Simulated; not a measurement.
# Cd3TeI4: one candidate of a structure search, part 4 of 4

Where does this trial cell of Cd3TeI4 go when cell and atoms are let free?

DFT PBE, scalar-relativistic, plane waves, PAW.

## Step 7: Relaxation repeated from the relaxed cell

File input.yaml:

```yaml
crystal:
  lattice:
    - [4.3813658707, -7.8993622822, 0.0]
    - [4.3813658707, 7.8993622822, 0.0]
    - [0.0, 0.0, 4.4645654193]
  atoms:
    - { symbol: Cd, position: [0.0, 0.5, 0.5] }
    - { symbol: Cd, position: [0.5, 0.0, 0.5] }
    - { symbol: Cd, position: [0.5, 0.5, 0.0] }
    - { symbol: Te, position: [0.0, 0.0, 0.0] }
    - { symbol: I, position: [0.2696895293, 0.7303104707, 0.0] }
    - { symbol: I, position: [0.7303104707, 0.2696895293, 0.0] }
    - { symbol: I, position: [0.7398967601, 0.7398967601, 0.5] }
    - { symbol: I, position: [0.2601032399, 0.2601032399, 0.5] }
basis:
  ecutwfc: 420
kpoints:
  mp_grid: { grid: [6, 6, 8] }
hamiltonian:
  xc: pbe
scf:
  occupations: { method: gaussian, width: 0.1 }
output:
  forces: true
  stress: true
  eigenvalues: true
  write_density: true
  write_potential: true
  elf: true
  volumetric_format: npy
relax:
  adjacent_minimum: "off"
  f_tol: 0.01
  max_steps: 80
  cell: { stress_tol: 0.05 }
```

The run is started by

```console
$ dft run input.yaml --threads 1 --pin off --max-ram 2560MiB --backend cpu --events-out ev --progress --plain --runs-dir out
```

Log, cut to the lines that bear on the results:

```text
Warning: RAYON_NUM_THREADS=1 ignored (pool sized by the plan → 1); use --threads N
[...]
Pseudopotentials: kind: paw
Pseudopotential: Cd, paw, valence charge 20, recommended cutoff 420 eV (normal), Cd.paw
Pseudopotential: Te, paw, valence charge 16, recommended cutoff 420 eV (normal), Te.paw
Pseudopotential: I, paw, valence charge 17, recommended cutoff 420 eV (normal), I.paw
Functional definition: PBE
[...]
Crystal: 8 atoms, lattice volume = 309.037 Å³
[...]
    - [0.0, 0.0, 4.4645654193]
  atoms:
    - { symbol: Cd, position: [2.7755575615628914e-17, 0.5, 0.49999999999999994] }
    - { symbol: Cd, position: [0.5, 2.7755575615628914e-17, 0.49999999999999994] }
    - { symbol: Cd, position: [0.5, 0.5, 0.0] }
    - { symbol: Te, position: [0.0, 0.0, 0.0] }
    - { symbol: I, position: [0.2696895293, 0.7303104707, 0.0] }
    - { symbol: I, position: [0.7303104707, 0.2696895293, 0.0] }
    - { symbol: I, position: [0.7398967601, 0.7398967601, 0.49999999999999994] }
    - { symbol: I, position: [0.2601032399, 0.2601032399, 0.49999999999999994] }
```

Run time: 2 min. Hardware: 1 thread of Intel Xeon 6975P-C (Granite Rapids), shared host; peak memory 1.4 GiB.

Step by step:

```csv
step,energy from step 1 (eV/cell),largest force component (eV/Å),pressure (GPa),volume (Å³)
1,0.0000,0.0003,-0.01,309.04
2,0.0000,0.0003,-0.01,309.04
```

Step 1 is the start. Step 2 repeats the geometry before it on a plane-wave basis chosen anew for that cell, so its energy need not be comparable with the rows above.

Lengths and angles in the start's conventional setting:

|  | before | after | change |
| --- | --- | --- | --- |
| a (Å) | 8.763 | 8.763 | 0.0 % |
| b (Å) | 15.799 | 15.799 | 0.0 % |
| c (Å) | 4.465 | 4.465 | 0.0 % |
| volume (Å³/atom) | 38.63 | 38.63 | 0.0 % |
| shortest distance (Å) | 3.066 | 3.066 | 0.0 % |
| space group (0.01 Å) | Cmmm | Cmmm | same |

The run keeps the 8 symmetry operations of the start, so it could not have lowered the symmetry.

Axes a, b and c in the maps are those of this run's conventional cell (a, b, c = 8.763, 15.799, 4.465 Å).

Density in a lattice plane of the grid's cell (edges 8.76 and 15.80 Å, at 0.000 of the third edge), which holds Cd and Te and I.

Ten even steps from '0' (0.01 e/Å³) to '9' (26.62 e/Å³):
```
00000000000000
00000000000000
00000000000000
00000002000000
50000005000000
20000000000000
00000000000000
00000000000000
00000000000000
92000016100002
00000000000000
00000000000000
00000000000000
20000000000000
50000005000000
00000002000000
00000000000000
00000000000000
00000000000000
61000029200001
```
Columns run along the first of these edges and rows up along the second, over one cell in 14 and 20 even steps from the bottom left corner. Atoms in the plane (fractional): Cd at (0.00, 0.50), Cd at (0.50, 0.00), Te at (0.00, 0.00), Te at (0.50, 0.50), I at (0.00, 0.73), I at (0.50, 0.23), I at (0.00, 0.27), I at (0.50, 0.77).

ELF in the same plane.

Ten even steps from '0' (0.01) to '9' (0.93):
```
56500124210056
87200000000027
00000488840000
78501763671058
25711752571175
36710587850176
88400000000048
00000278720000
42100565650012
95100424240015
42100565650012
00000278720000
88400000000048
36710587850176
25711752571175
78501763671058
00000488840000
87200000000027
56500124210056
42400159510042
```
Columns run along the first of these edges and rows up along the second, over one cell in 14 and 20 even steps from the bottom left corner. Atoms in the plane (fractional): Cd at (0.00, 0.50), Cd at (0.50, 0.00), Te at (0.00, 0.00), Te at (0.50, 0.50), I at (0.00, 0.73), I at (0.50, 0.23), I at (0.00, 0.27), I at (0.50, 0.77).

Both are smooth fields of the valence electrons: close to the nuclei they are not physical.

The highest ELF values outside the cores: 0.87 beside Te, off the lines to its neighbours, 1.4 Å from Te; 0.82 beside I, off the lines to its neighbours, 1.4 Å from I.

## Step 8: Variant: ecutwfc 600 eV, xc_grid 3

input.yaml: that of step 7 with these lines changed.

```diff
@@ -15,3 +15,4 @@
 basis:
-  ecutwfc: 420
+  ecutwfc: "600 eV"
+  xc_grid: 3
 kpoints:
@@ -24,12 +25,3 @@
   forces: true
+  eigenvalues: true
   stress: true
-  eigenvalues: true
-  write_density: true
-  write_potential: true
-  elf: true
-  volumetric_format: npy
-relax:
-  adjacent_minimum: "off"
-  f_tol: 0.01
-  max_steps: 80
-  cell: { stress_tol: 0.05 }
```

The run is started by

```console
$ dft run input.yaml --threads 1 --pin off --max-ram 2560MiB --backend cpu --events-out ev --progress --plain --runs-dir out
```

Log, cut to the lines that bear on the results:

```text
Warning: RAYON_NUM_THREADS=1 ignored (pool sized by the plan → 1); use --threads N
[...]
[... 5 set-up lines as earlier in the session ...]
[...]
Crystal: 8 atoms, lattice volume = 309.037 Å³
[...]
  atom   5  I      0.00000000     0.00027486     0.00000000
  atom   6  I      0.00000000    -0.00027486     0.00000000
  atom   7  I      0.00009713     0.00000000     0.00000000
  atom   8  I     -0.00009713     0.00000000     0.00000000
[...]
--- Stress (GPa, compression-positive) ---
       -0.003163       0.000000       0.000000
        0.000000      -0.007935       0.000000
        0.000000       0.000000      -0.003457
  P = ⅓ Tr σ = -0.0049 GPa (-0.049 kbar)
--- Band table (eV; the first three rows and the last of 65) ---
[...]
```

Run time: 82 s. Hardware: 1 thread of Intel Xeon 6975P-C (Granite Rapids), shared host; peak memory 2.2 GiB.

```csv
run,ending,energy change,pressure (GPa),gap (eV),force (eV/Å),cycles,time
step 7,converged,0,0.0,0.00,0.00,-,2 min
variant,converged,-1.4 meV/atom,0.0,0.00,0.00,8,82 s
```

Changing the cutoff and numerical grids moves the energy by -1.4 meV/atom.

## Step 9: Results

The summary covers parts 1 to 4. Changes of volume or cell count from the first structure of part 1.

| quantity | value |
| --- | --- |
| symmetry at the end (tolerance 0.05 Å) | space group Cmmm (No. 65) |
| conventional cell | a = 8.763 Å, b = 15.799 Å, c = 4.465 Å, α = 90.00°, β = 90.00°, γ = 90.00° |
| volume | 38.63 Å³/atom |
| energy over the elements | -0.07 eV/atom |
| gap on the mesh | none (metal) |

**Reading.** The space group Cmmm (No. 65) is kept, and the volume per atom grows by 5.7 % from the first guess. A negative formation energy is needed for stability but isn't enough; other structures and compounds were not set against it here. No finished test with a distortion of lower symmetry is shown, so the end may be a saddle point. The runs treat I, Te without spin-orbit coupling.
